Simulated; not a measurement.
# InCo3N: magnetic states, part 2 of 2

The task, for InCo3N: sweep the held total moment.

DFT PBE, scalar-relativistic, plane waves, PAW. The steps go on from the part before.

## 10. Held total moment set to 10.5 μB

input.yaml reads:

```yaml
crystal:
  lattice:
    - [3.8271013967, 0.0, 0.0]
    - [0.0, 3.8271013967, 0.0]
    - [0.0, 0.0, 3.8271013967]
  atoms:
    - { symbol: In, position: [0.0, 0.0, 0.0] }
    - { symbol: Co, position: [0.5, 0.5, 0.0] }
    - { symbol: Co, position: [0.5, 0.0, 0.5] }
    - { symbol: Co, position: [0.0, 0.5, 0.5] }
    - { symbol: "N", position: [0.5, 0.5, 0.5] }
basis:
  ecutwfc: 420
kpoints:
  mp_grid: { grid: [10, 10, 10] }
hamiltonian:
  xc: pbe
scf:
  occupations: { method: gaussian, width: 0.1 }
  lower_state_search: "off"
output:
  forces: true
  stress: true
  eigenvalues: true
magnetization:
  spin_polarized: true
  initial_magnetization: 10.5
  spin_locking: { lock_magnetization: hard }
```

Command:

```
$ dft run input.yaml --threads 1 --pin off --max-ram 2560MiB --backend cpu --events-out ev --progress --plain --runs-dir out
```

What it wrote, shortened:

```text
Warning: output.stress: scf.convergence.dr2_threshold = 1e-7 eV (the SCF's general default) is looser than the 5e-10 eV advised for a printed stress (1e-10 eV for each atom of the cell: 5). What an SCF threshold leaves in a stress goes as its square root, and in the free energy as the [...]
Warning: RAYON_NUM_THREADS=1 ignored (pool sized by the plan → 1); use --threads N
[...]
Pseudopotentials: kind: paw
Pseudopotential: In, paw, valence charge 13, recommended cutoff 420 eV (normal), In.paw
Pseudopotential: Co, paw, valence charge 17, recommended cutoff 420 eV (normal), Co.paw
Pseudopotential: N, paw, valence charge 5, recommended cutoff 420 eV (normal), N.paw
Functional definition: PBE
[...]
Crystal: 5 atoms, lattice volume = 56.054 Å³
Basis set: ecut = 420 eV, 1045 PW (Γ), exchange–correlation on 54×54×54 points (8 copies of the dense FFT grid, shifted against one another)
Bands: 48, of which v1, the nominal top of the filled ones, is band 35 counted from 1 (34 counted from 0)
Symmetry: 48 space group operations
[...]
Magnetization: 10.5000 μB (39.7500 up, 29.2500 down)
Absolute magnetization: 10.5000 μB (∫|ρ↑−ρ↓|, with the PAW one-centre terms)
Spin contamination: 0.0265 ħ² per cell (⟨S²⟩ above its minimum at these occupations)
Per-site moments (μB) at R_I (Å): [(0.43121554902420134, 1.1162948568317193), (2.535392812859948, 0.789339663069375), (2.535392812859948, 0.789339663069375), (2.5353928128599486, 0.789339663069375), (0.7513118076891749, 0.789339663069375)]
Free energy (F): -21351.176758 eV
[...]
E sigma→0 (E₀):  -21351.165319 eV
Entropy (-TS):   -0.022877 eV (-4.575 meV/atom)
Fermi energy:    18.808729 (↑ 21.339786, ↓ 16.277671) eV
[...]
--- Forces (eV/Å), atoms counted from 1 ---
  atom   1  In     0.00000000     0.00000000    -0.00000000
  atom   2  Co     0.00000000    -0.00000000     0.00000000
  atom   3  Co    -0.00000000    -0.00000000     0.00000000
  atom   4  Co     0.00000000    -0.00000000     0.00000000
  atom   5  N      0.00000000    -0.00000000     0.00000000
[...]
--- Stress (GPa, compression-positive) ---
       52.403261      -0.000000       0.000000
        0.000000      52.403261      -0.000000
        0.000000      -0.000000      52.403261
  P = ⅓ Tr σ = 52.4033 GPa (524.033 kbar)
--- Band table (eV; the first three rows and the last of 112) ---
[...]
```

Wall time 21 s (1 thread of Arm Neoverse V2, shared host); peak memory 0.48 GiB.

Result: -4270.2331 eV/atom at zero smearing, pressure 52.40 GPa and no gap on the mesh. Site moments in spheres: In +0.43, Co +2.54 (×3), N +0.75 μB; cell moment 10.50 μB.

## 11. Held total moment set to 12 μB

Edit input.yaml of step 10 so:

```diff
@@ -26,3 +26,3 @@
   spin_polarized: true
-  initial_magnetization: 10.5
+  initial_magnetization: 12.0
   spin_locking: { lock_magnetization: hard }
```

Command:

```
$ dft run input.yaml --threads 1 --pin off --max-ram 2560MiB --backend cpu --events-out ev --progress --plain --runs-dir out
```

What it wrote, shortened:

```text
Warning: output.stress: scf.convergence.dr2_threshold = 1e-7 eV (the SCF's general default) is looser than the 5e-10 eV advised for a printed stress (1e-10 eV for each atom of the cell: 5). What an SCF threshold leaves in a stress goes as its square root, and in the free energy as the [...]
Warning: RAYON_NUM_THREADS=1 ignored (pool sized by the plan → 1); use --threads N
[...]
Pseudopotentials: kind: paw
Pseudopotential: In, paw, valence charge 13, recommended cutoff 420 eV (normal), In.paw
Pseudopotential: Co, paw, valence charge 17, recommended cutoff 420 eV (normal), Co.paw
Pseudopotential: N, paw, valence charge 5, recommended cutoff 420 eV (normal), N.paw
Functional definition: PBE
[...]
Crystal: 5 atoms, lattice volume = 56.054 Å³
Basis set: ecut = 420 eV, 1045 PW (Γ), exchange–correlation on 54×54×54 points (8 copies of the dense FFT grid, shifted against one another)
Bands: 49, of which v1, the nominal top of the filled ones, is band 35 counted from 1 (34 counted from 0)
Symmetry: 48 space group operations
[...]
Magnetization: 12.0000 μB (40.5000 up, 28.5000 down)
Absolute magnetization: 12.0000 μB (∫|ρ↑−ρ↓|, with the PAW one-centre terms)
Spin contamination: 0.0183 ħ² per cell (⟨S²⟩ above its minimum at these occupations)
Per-site moments (μB) at R_I (Å): [(0.5573357413573019, 1.1162948568317193), (2.7336639898591133, 0.789339663069375), (2.7336639898591133, 0.789339663069375), (2.733663989859114, 0.789339663069375), (0.8902570986848355, 0.789339663069375)]
Free energy (F): -21346.676259 eV
[...]
E sigma→0 (E₀):  -21346.661996 eV
Entropy (-TS):   -0.028527 eV (-5.705 meV/atom)
Fermi energy:    19.263307 (↑ 22.640410, ↓ 15.886204) eV
[...]
--- Forces (eV/Å), atoms counted from 1 ---
  atom   1  In     0.00000000     0.00000000    -0.00000000
  atom   2  Co    -0.00000000     0.00000000    -0.00000000
  atom   3  Co     0.00000000    -0.00000000     0.00000000
  atom   4  Co     0.00000000     0.00000000    -0.00000000
  atom   5  N      0.00000000     0.00000000     0.00000000
[...]
--- Stress (GPa, compression-positive) ---
       67.021830       0.000000       0.000000
       -0.000000      67.021830       0.000000
        0.000000       0.000000      67.021830
  P = ⅓ Tr σ = 67.0218 GPa (670.218 kbar)
--- Band table (eV; the first three rows and the last of 112) ---
[...]
```

It took 21 s on 1 thread of Arm Neoverse V2, shared host; peak memory 0.49 GiB.

Result: -4269.3324 eV/atom at zero smearing, pressure 67.02 GPa and no gap on the mesh. Site moments in spheres: In +0.56, Co +2.73 (×3), N +0.89 μB; cell moment 12.00 μB.

## 12. What the held total moment changes

The total moment of the cell is held at each value, at fixed atoms.

```csv
held moment (μB/cell),energy above the lowest (meV/atom),pressure (GPa)
0.00,39.5,0.5
1.50,22.6,1.2
3.00,0.00,3.9
4.50,124,10.8
6.00,373,20.6
7.50,725,31.3
9.00,1194,40.7
10.50,1850,52.4
12.00,2750,67.0
```

## 13. Results

This closing draws on all 2 parts.

```
                    quantity         value
held moment of lowest energy  3.00 μB/cell
```

The energy is lowest at 3.00 μB per cell on this grid, 39.5 meV/atom under the state without net moment. The pressure climbs by 66.6 GPa from the first to the last point: a larger moment wants a larger cell.
